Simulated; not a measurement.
# Zn3CdS4: candidate structures, part 3 of 4

2 trial structures of Zn3CdS4 are relaxed, then compared.

DFT PBE, scalar-relativistic, plane waves, PAW. Earlier steps stand in the parts before.

**7. Coarse relaxation (candidate B)**

File input.yaml:

```yaml
crystal:
  lattice:
    - [4.1202534583, 0.0, 0.0]
    - [0.0, 4.1202534583, 0.0]
    - [0.0, 0.0, 10.2280348469]
  atoms:
    - { symbol: Zn, position: [0.5, 0.5, 0.29233] }
    - { symbol: Zn, position: [0.5, 0.5, 0.70767] }
    - { symbol: Zn, position: [0.0, 0.0, 0.0] }
    - { symbol: Cd, position: [0.0, 0.0, 0.5] }
    - { symbol: S, position: [0.0, 0.5, 0.15912] }
    - { symbol: S, position: [0.5, 0.0, 0.15912] }
    - { symbol: S, position: [0.0, 0.5, 0.84088] }
    - { symbol: S, position: [0.5, 0.0, 0.84088] }
basis:
  ecutwfc: 420
kpoints:
  mp_grid: { grid: [4, 4, 2] }
hamiltonian:
  xc: pbe
scf:
  occupations: { method: gaussian, width: 0.1 }
  lower_state_search: "off"
output:
  forces: true
  stress: true
  eigenvalues: true
relax:
  adjacent_minimum: "off"
  f_tol: 0.04
  max_steps: 70
  cell: { stress_tol: 0.4 }
```

On the command line:

```bash
$ dft run input.yaml --threads 1 --pin off --max-ram 2560MiB --backend cpu --events-out ev --progress --plain --runs-dir out
```

Standard output:

```text
Warning: RAYON_NUM_THREADS=1 ignored (pool sized by the plan → 1); use --threads N
Engine: dft, aarch64-unknown-linux-gnu
Pseudopotentials: kind: paw
Pseudopotential: Zn, paw, valence charge 12, recommended cutoff 420 eV (normal), Zn.paw
Pseudopotential: Cd, paw, valence charge 20, recommended cutoff 420 eV (normal), Cd.paw
Pseudopotential: S, paw, valence charge 6, recommended cutoff 420 eV (normal), S.paw
Functional definition: PBE
  parameter kappa = 0.804
  parameter beta = 0.06672455060314922
  exchange = pbe_x(kappa = kappa, mu = beta*pi^2/3)
  correlation = pbe_c(beta = beta)
Crystal: 8 atoms, lattice volume = 173.636 Å³
Basis set: ecut = 420 eV, 3379 PW (Γ), exchange–correlation on 60×60×144 points (8 copies of the dense FFT grid, shifted against one another)
Bands: 48, of which v1, the nominal top of the filled ones, is band 40 counted from 1 (39 counted from 0)
Symmetry: 16 space group operations
Space group: P4/mmm (ITA 123), of the structure as read, at distance tolerance 5.6e-5 Å
k-points: 12 of 32
Non-local potential: Zn, projectors of the file, l = 0: 2, l = 1: 2, l = 2: 3, l = 3: 1
Non-local potential: Cd, projectors of the file, l = 0: 3, l = 1: 2, l = 2: 2, l = 3: 1
Non-local potential: S, projectors of the file, l = 0: 2, l = 1: 2, l = 2: 2
PAW form: soft (Blöchl's): semilocal exchange-correlation on the pseudo side does not see the compensation charge
PAW one-centre angular grid: Zn, 590 points (default); XC on 64 Gauss nodes
PAW one-centre angular grid: Cd, 590 points (default); XC on 64 Gauss nodes
PAW one-centre angular grid: S, 110 points (default); XC on 64 Gauss nodes
Initial density: superposition of atomic densities (neutral atoms: chi_scale 0, normalization atom), corrected by the library's trained network
Initial wavefunctions: pseudopotential atomic-orbital guess
Functional: x = pbe(κ = 0.804, μ = 0.2195149727645171), c = pbe(β = 0.06672455060314922)
SCF iter   1: F=—  HF=-21817.811858 eV  |F-HF|=—  |Δ(HF+E_count)|=         —  Δρ=3.64e-3  dr2=4.80e-2  ethr=1.77e-3  ⟨swp⟩=8.0  Hψ=2221  notcnv=0  defer=2
preconditioner: auto → LDOS  [metal: Δε(μ)=0.091 eV  Ē_g=9.083 eV  σ=0.100 eV  W_gap=0.43  n_scr=46 (ndim 8)  ℏωp=23.9 eV  f_vac=0.011  D(μ)=3.89/eV (n_scr^D=26)  β→1.0]
SCF iter   2: F=—  HF=-21817.810648 eV  |F-HF|=—  |Δ(HF+E_count)|=   1.21e-3  Δρ=2.58e-3  dr2=2.65e-2  ethr=6.00e-5  ⟨swp⟩=2.0  Hψ=1107  notcnv=0  defer=16
SCF iter   3: F=—  HF=-21817.806532 eV  |F-HF|=—  |Δ(HF+E_count)|=   4.12e-3  Δρ=1.16e-3  dr2=2.29e-3  ethr=3.31e-5  ⟨swp⟩=2.0  Hψ=922  notcnv=0  defer=16
SCF iter   4: F=—  HF=-21817.805894 eV  |F-HF|=—  |Δ(HF+E_count)|=   6.39e-4  Δρ=3.48e-4  dr2=3.47e-4  ethr=2.86e-6  ⟨swp⟩=2.0  Hψ=872  notcnv=0  defer=16
SCF iter   5: F=—  HF=-21817.805830 eV  |F-HF|=—  |Δ(HF+E_count)|=   6.42e-5  Δρ=9.15e-5  dr2=2.86e-5  ethr=4.34e-7  ⟨swp⟩=2.0  Hψ=974  notcnv=0  defer=6
SCF iter   6: F=—  HF=-21817.806047 eV  |F-HF|=—  |Δ(HF+E_count)|=   2.17e-4  Δρ=5.54e-5  dr2=4.91e-6  ethr=3.58e-8  ⟨swp⟩=2.0  Hψ=936  notcnv=0  defer=4
SCF iter   7: F=—  HF=-21817.806047 eV  |F-HF|=—  |Δ(HF+E_count)|=   4.21e-7  Δρ=1.72e-5  dr2=4.23e-7  ethr=6.14e-9  ⟨swp⟩=2.0  Hψ=1003  notcnv=0  defer=4
SCF iter   8: F=-21817.806047 eV  HF=-21817.806047 eV  |F-HF|=2.25e-8  |Δ(HF+E_count)|=   1.27e-7  Δρ=7.43e-6  dr2=7.89e-8  ethr=1.25e-10  ⟨swp⟩=9.7  Hψ=2337  notcnv=0
SCF 1 converged in 8 iterations: F = -21817.806047 eV  dr2 = 7.89e-8
relax step   1: F+E_penalty+E_count = -21817.80604665 eV  Δ(F+E_penalty+E_count) = +0.000e0 eV  max|allowed force component| = 4.304e-1 eV/Å  Δτ_max = 0.0000 Å  P = +0.788 GPa  Ω = 173.636 Å³  (8 SCF iters, dr2 threshold 1.00e-7 eV, accepted)
Crystal: 8 atoms, lattice volume = 174.227 Å³
Basis set: ecut = 420 eV, 3377 PW (Γ), exchange–correlation on 60×60×144 points (8 copies of the dense FFT grid, shifted against one another)
Initial density: handed on by an earlier stage of this run
Initial wavefunctions: those handed on with the density
iter 1 solved again at ethr=3.91e-4 eV; its pass at ethr=3.10e-3 eV (dr2=3.13e-1 eV) is discarded
SCF iter   1: F=—  HF=-21818.205498 eV  |F-HF|=—  |Δ(HF+E_count)|=         —  Δρ=6.97e-3  dr2=3.11e-1  ethr=3.91e-4  ⟨swp⟩=1.2  Hψ=3283  notcnv=0
preconditioner: auto → LDOS  [metal: Δε(μ)=0.008 eV  Ē_g=9.064 eV  σ=0.100 eV  W_gap=0.05  n_scr=38 (ndim 8)  ℏωp=23.9 eV  f_vac=0.014  D(μ)=3.57/eV (n_scr^D=16)  β→1.0]
SCF iter   2: F=—  HF=-21818.217163 eV  |F-HF|=—  |Δ(HF+E_count)|=   1.17e-2  Δρ=6.81e-3  dr2=4.49e-1  ethr=3.89e-4  ⟨swp⟩=3.4  Hψ=1099  notcnv=0  defer=1
SCF iter   3: F=—  HF=-21818.159652 eV  |F-HF|=—  |Δ(HF+E_count)|=   5.75e-2  Δρ=1.55e-3  dr2=4.92e-3  ethr=3.89e-4  ⟨swp⟩=2.6  Hψ=1067  notcnv=0  defer=21
SCF iter   4: F=—  HF=-21818.159194 eV  |F-HF|=—  |Δ(HF+E_count)|=   4.58e-4  Δρ=1.22e-3  dr2=2.36e-3  ethr=6.15e-6  ⟨swp⟩=2.9  Hψ=1065  notcnv=0  defer=21
SCF iter   5: F=—  HF=-21818.158534 eV  |F-HF|=—  |Δ(HF+E_count)|=   6.60e-4  Δρ=2.72e-4  dr2=1.79e-4  ethr=2.95e-6  ⟨swp⟩=2.0  Hψ=878  notcnv=0  defer=21
SCF iter   6: F=—  HF=-21818.159112 eV  |F-HF|=—  |Δ(HF+E_count)|=   5.78e-4  Δρ=1.66e-4  dr2=1.30e-4  ethr=2.24e-7  ⟨swp⟩=2.0  Hψ=991  notcnv=0  defer=21
SCF iter   7: F=—  HF=-21818.159094 eV  |F-HF|=—  |Δ(HF+E_count)|=   1.84e-5  Δρ=7.01e-5  dr2=3.12e-5  ethr=1.63e-7  ⟨swp⟩=2.2  Hψ=805  notcnv=0  defer=21
SCF iter   8: F=—  HF=-21818.159093 eV  |F-HF|=—  |Δ(HF+E_count)|=   5.27e-7  Δρ=4.72e-5  dr2=3.32e-6  ethr=3.90e-8  ⟨swp⟩=2.0  Hψ=838  notcnv=0  defer=21
SCF iter   9: F=-21818.159092 eV  HF=-21818.159093 eV  |F-HF|=4.81e-7  |Δ(HF+E_count)|=   6.51e-7  Δρ=1.14e-5  dr2=6.57e-7  ethr=1.00e-9  ⟨swp⟩=12.0  Hψ=3171  notcnv=0
SCF 2 converged in 9 iterations: F = -21818.159092 eV  dr2 = 6.57e-7
relax step   2: F+E_penalty+E_count = -21818.15909229 eV  Δ(F+E_penalty+E_count) = -3.530e-1 eV  max|allowed force component| = 4.465e-1 eV/Å  Δτ_max = 0.0895 Å  P = -0.863 GPa  Ω = 174.227 Å³  energy of the carried Pulay correction = -1.930e-4 eV  (9 SCF iters, dr2 threshold 8.00e-7 eV, accepted)
Crystal: 8 atoms, lattice volume = 172.851 Å³
Basis set: ecut = 420 eV, 3399 PW (Γ), exchange–correlation on 60×60×144 points (8 copies of the dense FFT grid, shifted against one another)
iter 1 solved again at ethr=1.13e-4 eV; its pass at ethr=3.10e-3 eV (dr2=9.06e-2 eV) is discarded
SCF iter   1: F=—  HF=-21818.397599 eV  |F-HF|=—  |Δ(HF+E_count)|=         —  Δρ=3.89e-3  dr2=9.09e-2  ethr=1.13e-4  ⟨swp⟩=2.1  Hψ=3699  notcnv=0
preconditioner: auto → LDOS  [metal: Δε(μ)=0.061 eV  Ē_g=9.112 eV  σ=0.100 eV  W_gap=0.32  n_scr=38 (ndim 8)  ℏωp=24.0 eV  f_vac=0.013  D(μ)=4.93/eV (n_scr^D=38)  β→1.0]
SCF iter   2: F=—  HF=-21818.390622 eV  |F-HF|=—  |Δ(HF+E_count)|=   6.98e-3  Δρ=2.01e-3  dr2=9.90e-3  ethr=1.13e-4  ⟨swp⟩=2.3  Hψ=875  notcnv=0
SCF iter   3: F=—  HF=-21818.388846 eV  |F-HF|=—  |Δ(HF+E_count)|=   1.78e-3  Δρ=8.69e-4  dr2=3.48e-3  ethr=1.24e-5  ⟨swp⟩=2.0  Hψ=959  notcnv=0
SCF iter   4: F=—  HF=-21818.388347 eV  |F-HF|=—  |Δ(HF+E_count)|=   4.99e-4  Δρ=4.11e-4  dr2=5.28e-4  ethr=4.35e-6  ⟨swp⟩=2.0  Hψ=901  notcnv=0
SCF iter   5: F=—  HF=-21818.388624 eV  |F-HF|=—  |Δ(HF+E_count)|=   2.77e-4  Δρ=9.68e-5  dr2=5.45e-5  ethr=6.59e-7  ⟨swp⟩=2.3  Hψ=1046  notcnv=0
SCF iter   6: F=—  HF=-21818.388620 eV  |F-HF|=—  |Δ(HF+E_count)|=   4.20e-6  Δρ=4.02e-5  dr2=4.30e-6  ethr=6.81e-8  ⟨swp⟩=2.2  Hψ=1038  notcnv=0
SCF iter   7: F=-21818.388620 eV  HF=-21818.388620 eV  |F-HF|=1.49e-7  |Δ(HF+E_count)|=   2.61e-7  Δρ=1.28e-5  dr2=1.95e-7  ethr=1.00e-9  ⟨swp⟩=9.8  Hψ=3245  notcnv=0
SCF 3 converged in 7 iterations: F = -21818.388620 eV  dr2 = 1.95e-7
relax step   3: F+E_penalty+E_count = -21818.38862027 eV  Δ(F+E_penalty+E_count) = -2.295e-1 eV  max|allowed force component| = 3.499e-1 eV/Å  Δτ_max = 0.0430 Å  P = -1.073 GPa  Ω = 172.851 Å³  energy of the carried Pulay correction = +2.571e-4 eV  (7 SCF iters, dr2 threshold 8.00e-7 eV, accepted)
[... from here on, the SCF cycles and remarks between the steps are left out ...]
relax step   4: F+E_penalty+E_count = -21818.58940446 eV  Δ(F+E_penalty+E_count) = -2.008e-1 eV  max|allowed force component| = 1.087e-1 eV/Å  Δτ_max = 0.1227 Å  P = -0.536 GPa  Ω = 166.499 Å³  energy of the carried Pulay correction = +2.382e-3 eV  (8 SCF iters, dr2 threshold 8.00e-7 eV, accepted)
relax step   5: F+E_penalty+E_count = -21818.92266882 eV  Δ(F+E_penalty+E_count) = -3.333e-1 eV  max|allowed force component| = 2.704e-1 eV/Å  Δτ_max = 0.0687 Å  P = -0.464 GPa  Ω = 160.412 Å³  energy of the carried Pulay correction = +4.495e-3 eV  (7 SCF iters, dr2 threshold 8.00e-7 eV, accepted)
relax step   6: F+E_penalty+E_count = -21819.18743795 eV  Δ(F+E_penalty+E_count) = -2.648e-1 eV  max|allowed force component| = 3.244e-1 eV/Å  Δτ_max = 0.0651 Å  P = +0.590 GPa  Ω = 153.842 Å³  energy of the carried Pulay correction = +6.863e-3 eV  (7 SCF iters, dr2 threshold 8.00e-7 eV, accepted)
relax step   7: F+E_penalty+E_count = -21819.42964833 eV  Δ(F+E_penalty+E_count) = -2.422e-1 eV  max|allowed force component| = 6.689e-1 eV/Å  Δτ_max = 0.1459 Å  P = +2.452 GPa  Ω = 147.274 Å³  energy of the carried Pulay correction = +9.328e-3 eV  (7 SCF iters, dr2 threshold 8.00e-7 eV, accepted)
relax step   8: F+E_penalty+E_count = -21819.60866268 eV  Δ(F+E_penalty+E_count) = -1.790e-1 eV  max|allowed force component| = 1.389e0 eV/Å  Δτ_max = 0.1940 Å  P = +2.773 GPa  Ω = 145.624 Å³  energy of the carried Pulay correction = +9.964e-3 eV  (8 SCF iters, dr2 threshold 8.00e-7 eV, accepted)
relax step   9: F+E_penalty+E_count = -21819.96714790 eV  Δ(F+E_penalty+E_count) = -3.585e-1 eV  max|allowed force component| = 6.216e-1 eV/Å  Δτ_max = 0.1935 Å  P = -1.248 GPa  Ω = 156.300 Å³  energy of the carried Pulay correction = +5.966e-3 eV  (8 SCF iters, dr2 threshold 8.00e-7 eV, accepted)
relax step  10: F+E_penalty+E_count = -21820.07087632 eV  Δ(F+E_penalty+E_count) = -1.037e-1 eV  max|allowed force component| = 4.706e-1 eV/Å  Δτ_max = 0.1148 Å  P = -0.876 GPa  Ω = 157.495 Å³  energy of the carried Pulay correction = +5.535e-3 eV  (8 SCF iters, dr2 threshold 8.00e-7 eV, accepted)
relax step  11: F+E_penalty+E_count = -21820.18152498 eV  Δ(F+E_penalty+E_count) = -1.106e-1 eV  max|allowed force component| = 2.940e-1 eV/Å  Δτ_max = 0.1950 Å  P = +0.121 GPa  Ω = 157.406 Å³  energy of the carried Pulay correction = +5.566e-3 eV  (7 SCF iters, dr2 threshold 8.00e-7 eV, accepted)
relax step  12: F+E_penalty+E_count = -21820.23656315 eV  Δ(F+E_penalty+E_count) = -5.504e-2 eV  max|allowed force component| = 1.112e-1 eV/Å  Δτ_max = 0.2000 Å  P = +0.047 GPa  Ω = 157.607 Å³  energy of the carried Pulay correction = +5.494e-3 eV  (8 SCF iters, dr2 threshold 8.00e-7 eV, accepted)
relax step  13: F+E_penalty+E_count = -21820.24713964 eV  Δ(F+E_penalty+E_count) = -1.058e-2 eV  max|allowed force component| = 3.024e-2 eV/Å  Δτ_max = 0.0966 Å  P = -0.052 GPa  Ω = 158.864 Å³  energy of the carried Pulay correction = +5.044e-3 eV  (6 SCF iters, dr2 threshold 7.73e-7 eV, accepted)
relax step  14: F+E_penalty+E_count = -21820.27660992 eV  Δ(F+E_penalty+E_count) = -2.947e-2 eV  max|allowed force component| = 3.060e-2 eV/Å  Δτ_max = 0.0000 Å  P = +0.255 GPa  Ω = 158.864 Å³  stress off target by 5.87e-1 GPa  SCF on the basis re-selected at this cell (its energy is not comparable with the rows above)  (8 SCF iters)
relax step  15: F+E_penalty+E_count = -21820.28004186 eV  Δ(F+E_penalty+E_count) = -3.432e-3 eV  max|allowed force component| = 1.180e-2 eV/Å  Δτ_max = 0.0300 Å  P = +0.098 GPa  Ω = 158.577 Å³  energy of the carried Pulay correction = +6.648e-5 eV  (6 SCF iters, dr2 threshold 8.00e-7 eV, accepted)
Basis set: ecut = 420 eV, 3119 PW (Γ), exchange–correlation on 64×64×96 points (8 copies of the dense FFT grid, shifted against one another)
iter 1 solved again at ethr=7.44e-8 eV; its pass at ethr=3.10e-3 eV (dr2=5.95e-5 eV) is discarded
SCF iter   1: F=—  HF=-21820.279759 eV  |F-HF|=—  |Δ(HF+E_count)|=         —  Δρ=7.85e-5  dr2=4.94e-7  ethr=7.44e-8  ⟨swp⟩=3.1  Hψ=3890  notcnv=0
preconditioner: auto → Kerker (q_TF=auto, 2.434 Å⁻¹)  [metal: Δε(μ)=0.090 eV  Ē_g=9.739 eV  σ=0.100 eV  W_gap=0.47  n_scr=36 (ndim 8)  ℏωp=25.0 eV  f_vac=0.000  D(μ)=3.46/eV (n_scr^D=20)]
SCF iter   2: F=—  HF=-21820.279933 eV  |F-HF|=—  |Δ(HF+E_count)|=   1.74e-4  Δρ=4.01e-5  dr2=1.85e-7  ethr=6.17e-10  ⟨swp⟩=2.0  Hψ=1008  notcnv=0
SCF iter   3: F=—  HF=-21820.279962 eV  |F-HF|=—  |Δ(HF+E_count)|=   2.88e-5  Δρ=1.44e-5  dr2=7.13e-8  ethr=2.31e-10  ⟨swp⟩=2.0  Hψ=660  notcnv=0
SCF iter   4: F=—  HF=-21820.279966 eV  |F-HF|=—  |Δ(HF+E_count)|=   3.82e-6  Δρ=3.68e-6  dr2=1.56e-8  ethr=8.91e-11  ⟨swp⟩=2.2  Hψ=781  notcnv=0
SCF iter   5: F=-21820.279966 eV  HF=-21820.279966 eV  |F-HF|=1.14e-8  |Δ(HF+E_count)|=   2.20e-7  Δρ=1.45e-6  dr2=2.41e-9  ethr=6.40e-12  ⟨swp⟩=4.7  Hψ=2043  notcnv=0
SCF 16 converged in 5 iterations: F = -21820.279966 eV  dr2 = 2.41e-9
relax step  16: F+E_penalty+E_count = -21820.27996580 eV  Δ(F+E_penalty+E_count) = +7.605e-5 eV  max|allowed force component| = 1.179e-2 eV/Å  Δτ_max = 0.0000 Å  P = +0.098 GPa  Ω = 158.577 Å³  stress off target by 1.11e-1 GPa  SCF on the basis re-selected at this cell (its energy is not comparable with the rows above)  (5 SCF iters)
basis re-selected at this cell: Δ(F+E_penalty+E_count) = +7.605e-5 eV, ΔP = -0.000 GPa vs the last step (what re-selecting the basis moved, of the pressure what is left beyond the Pulay correction that the steps carried, after the strain that the cell walked since its last selection, with what the two solves' SCF thresholds leave and, on support functions, any second-order correction that the steps lacked; it is no measure of the basis error at this ecutwfc). The dense FFT grid was sized anew with the basis: this SCF ran on 32×32×48 points, the steps before it on 32×32×50, so part of this shift can come from that change (see relax.cell in the input reference). This SCF's stress stands 1.11e-1 GPa from its target on what of the cell is left free (relax.cell.stress_tol is 4.00e-1 GPa) and its largest allowed force component is 1.18e-2 eV/Å (relax.f_tol is 4.00e-2 eV/Å): within both
SCF converged after 5 iterations
Free energy (F): -21820.279966 eV
Harris-Foulkes:  -21820.279966 eV  (|F-HF|=1.14e-8)
Internal energy: -21820.262677 eV  (E = F + TS)
E sigma→0 (E₀):  -21820.271322 eV
Entropy (-TS):   -0.017289 eV (-2.161 meV/atom)
Fermi energy:    7.575733 eV
--- Per-component energies (eV) ---
  E_band       = -432.549529
  E_kinetic    = 1320.642300
  E_local      = -9639.119626  (includes V_loc(G=0)·N_el)
  E_nonlocal   = 1996.186228
  E_hartree    = 4185.979443
  E_xc         = -971.740554
  E_vxc        = -720.608983  (∫ρ·V_xc dr)
  E_paw        = -11974.350594  (= ΣΔE_a)
  E_vpaw       = -1761.605933  (= ΣTr[D̂ρ^β])
  E_aug_tail   = -0.001102  (compensation charges beyond the density's cutoff)
  E_ewald      = -6737.858772
  E_smearing   = -0.017289  (= −TS)
  E_closure    = 0.000000  (closes the sum)
  Σ components = -21820.279966   (vs F -21820.279966, Δ=0.00e0)
--- Forces (eV/Å), atoms counted from 1 ---
  atom   1  Zn     0.00000000     0.00000000    -0.00688683
  atom   2  Zn    -0.00000000    -0.00000000     0.00688683
  atom   3  Zn     0.00000000     0.00000000     0.00000000
  atom   4  Cd     0.00000000     0.00000000     0.00000000
  atom   5  S     -0.00000000     0.00000000     0.01178966
  atom   6  S      0.00000000    -0.00000000     0.01178966
  atom   7  S      0.00000000    -0.00000000    -0.01178966
  atom   8  S     -0.00000000     0.00000000    -0.01178966
  max |Σ_I F_I| component: 2.26e-17 eV/Å
--- Stress (GPa, compression-positive) ---
        0.091405      -0.000000      -0.000000
       -0.000000       0.091405      -0.000000
       -0.000000      -0.000000       0.110725
  P = ⅓ Tr σ = 0.0978 GPa (0.978 kbar)
--- Band table (eV; the first three rows and the last of 12) ---
  k-point 0: bands = ["-94.6161", "-55.6897", "-55.6897", "-55.6819", "-6.0162", "-5.4365", "-4.3117", "-3.8929", "-0.6436", "-0.6436", "-0.5609", "-0.5176", "-0.5030", "0.4237", "0.4726", "0.4726", "0.5408", "0.5408", "0.5547", "0.5665", "0.6693", "0.8175", "0.8801", "0.8801", "0.9028", "0.9838", "1.0950", "1.2184", "2.2189", "2.8507", "2.8507", "3.7800", "3.7800", "5.6995", "5.9995", "6.0519", "6.3093", "6.3093", "7.0897", "7.0897", "7.4267", "7.5429", "8.1151", "10.3682", "10.8957", "10.8957", "10.9356", "12.1889"]
  k-point 1: bands = ["-94.6161", "-55.6897", "-55.6897", "-55.6819", "-5.7841", "-5.7105", "-4.1238", "-4.1062", "-0.6404", "-0.6404", "-0.5460", "-0.5027", "-0.4904", "0.5019", "0.5019", "0.5023", "0.5096", "0.5096", "0.5342", "0.5481", "0.5728", "0.8178", "0.8489", "0.8489", "0.9303", "0.9838", "1.1127", "1.2055", "3.2872", "3.2872", "3.3205", "3.3205", "3.4622", "3.6711", "6.3175", "6.6182", "6.6182", "6.6608", "6.6608", "6.6921", "6.7930", "7.0709", "8.8360", "9.2654", "12.6270", "12.6270", "12.7160", "12.7160"]
  k-point 2: bands = ["-94.6161", "-55.6897", "-55.6897", "-55.6819", "-5.7495", "-5.2110", "-4.4932", "-4.0801", "-0.6434", "-0.5797", "-0.5476", "-0.5194", "-0.5030", "0.2912", "0.4041", "0.4071", "0.4727", "0.5118", "0.5242", "0.5273", "0.5487", "0.5617", "0.7496", "0.9092", "0.9157", "0.9655", "0.9662", "1.0078", "2.6023", "3.0512", "3.2249", "3.8920", "3.9516", "4.7319", "5.0716", "5.7280", "5.9848", "6.3073", "6.6789", "7.4355", "7.6329", "9.0813", "9.4292", "9.6469", "11.1673", "11.2088", "12.4868", "13.6099"]
  k-point 11: bands = ["-94.6161", "-55.6897", "-55.6897", "-55.6819", "-4.6903", "-4.6903", "-4.5681", "-4.5681", "-0.6883", "-0.5406", "-0.5162", "-0.4484", "-0.4484", "-0.1494", "-0.0004", "0.0032", "0.0080", "0.2457", "0.2993", "0.4423", "0.4423", "0.4662", "0.4662", "0.8394", "0.9427", "0.9517", "0.9963", "0.9963", "1.5230", "1.5480", "2.4777", "2.6737", "5.4651", "5.4651", "5.6430", "5.6430", "7.7498", "7.8766", "8.0018", "8.0454", "8.3968", "8.7866", "9.8198", "9.8580", "13.1690", "13.1690", "13.2042", "13.2042"]
--- Relaxed structure (14 steps of the walk, 14 accepted, 2 SCFs on fresh bases) ---
  F+E_penalty+E_count = -21820.27996580 eV   max|allowed force component| = 1.179e-2 eV/Å   (the final SCF, on the basis selected at the relaxed cell)
  cell:  # Å, volume = 158.5772 Å³
    - [4.710875581826011, 6.1295983539935e-33, -3.575131139426503e-33]
    - [-1.835768034952368e-33, 4.710875581826011, -1.9024424187884107e-33]
    - [-7.503852682682364e-33, -4.72258504252721e-33, 7.145581537598225]
  atoms:
    - { symbol: Zn, position: [0.5, 0.5, 0.24642533035379027] }
    - { symbol: Zn, position: [0.5, 0.5, 0.7535746696462098] }
    - { symbol: Zn, position: [4.6744583990606075e-33, -3.780339870561834e-33, -1.2084339710751866e-18] }
    - { symbol: Cd, position: [-5.4890393895349964e-33, 1.042953117303381e-33, 0.5] }
    - { symbol: S, position: [2.5942990519485055e-34, 0.5, 0.2426720780250865] }
    - { symbol: S, position: [0.5, 3.7248325617977897e-34, 0.2426720780250865] }
    - { symbol: S, position: [4.3494414503628176e-33, 0.5, 0.7573279219749133] }
    - { symbol: S, position: [0.5, 3.2574025932584585e-34, 0.7573279219749133] }
```

It took 3 min on 1 thread of Arm Neoverse V1, shared host; peak memory 0.46 GiB.

Step by step:

| step | E - E(step 1) (eV/cell) | largest force component (eV/Å) | pressure (GPa) | volume (Å³) |
| --- | --- | --- | --- | --- |
| 1 | 0.0000 | 0.4304 | 0.79 | 173.64 |
| 2 | -0.3530 | 0.4466 | -0.86 | 174.23 |
| 3 | -0.5826 | 0.3499 | -1.07 | 172.85 |
| 4 | -0.7834 | 0.1087 | -0.54 | 166.50 |
| 5 | -1.1166 | 0.2704 | -0.46 | 160.41 |
| 6 | -1.3814 | 0.3244 | 0.59 | 153.84 |
| 7 | -1.6236 | 0.6689 | 2.45 | 147.27 |
| 8 | -1.8026 | 1.3889 | 2.77 | 145.62 |
| 9 | -2.1611 | 0.6216 | -1.25 | 156.30 |
| 10 | -2.2648 | 0.4706 | -0.88 | 157.50 |
| 11 | -2.3755 | 0.2940 | 0.12 | 157.41 |
| 12 | -2.4305 | 0.1112 | 0.05 | 157.61 |
| 13 | -2.4411 | 0.0302 | -0.05 | 158.86 |
| 14 | -2.4706 | 0.0306 | 0.26 | 158.86 |
| 15 | -2.4740 | 0.0118 | 0.10 | 158.58 |
| 16 | -2.4739 | 0.0118 | 0.10 | 158.58 |

Step 1 is the start. Steps 14, 16 each repeat the geometry before them on a plane-wave basis chosen anew, so the energy can jump there without any move.

|  | before | after | change |
| --- | --- | --- | --- |
| a (Å) | 4.120 | 4.711 | +14.3 % |
| b (Å) | 4.120 | 4.711 | +14.3 % |
| c (Å) | 10.228 | 7.146 | -30.1 % |
| volume (Å³/atom) | 21.70 | 19.82 | -8.7 % |
| shortest distance (Å) | 2.470 | 2.356 | -4.6 % |
| space group (0.01 Å) | P4/mmm | P4/mmm | same |

The run keeps the 16 symmetry operations of the start, so it could not have lowered the symmetry.

(Continued in part 4 of 4.)
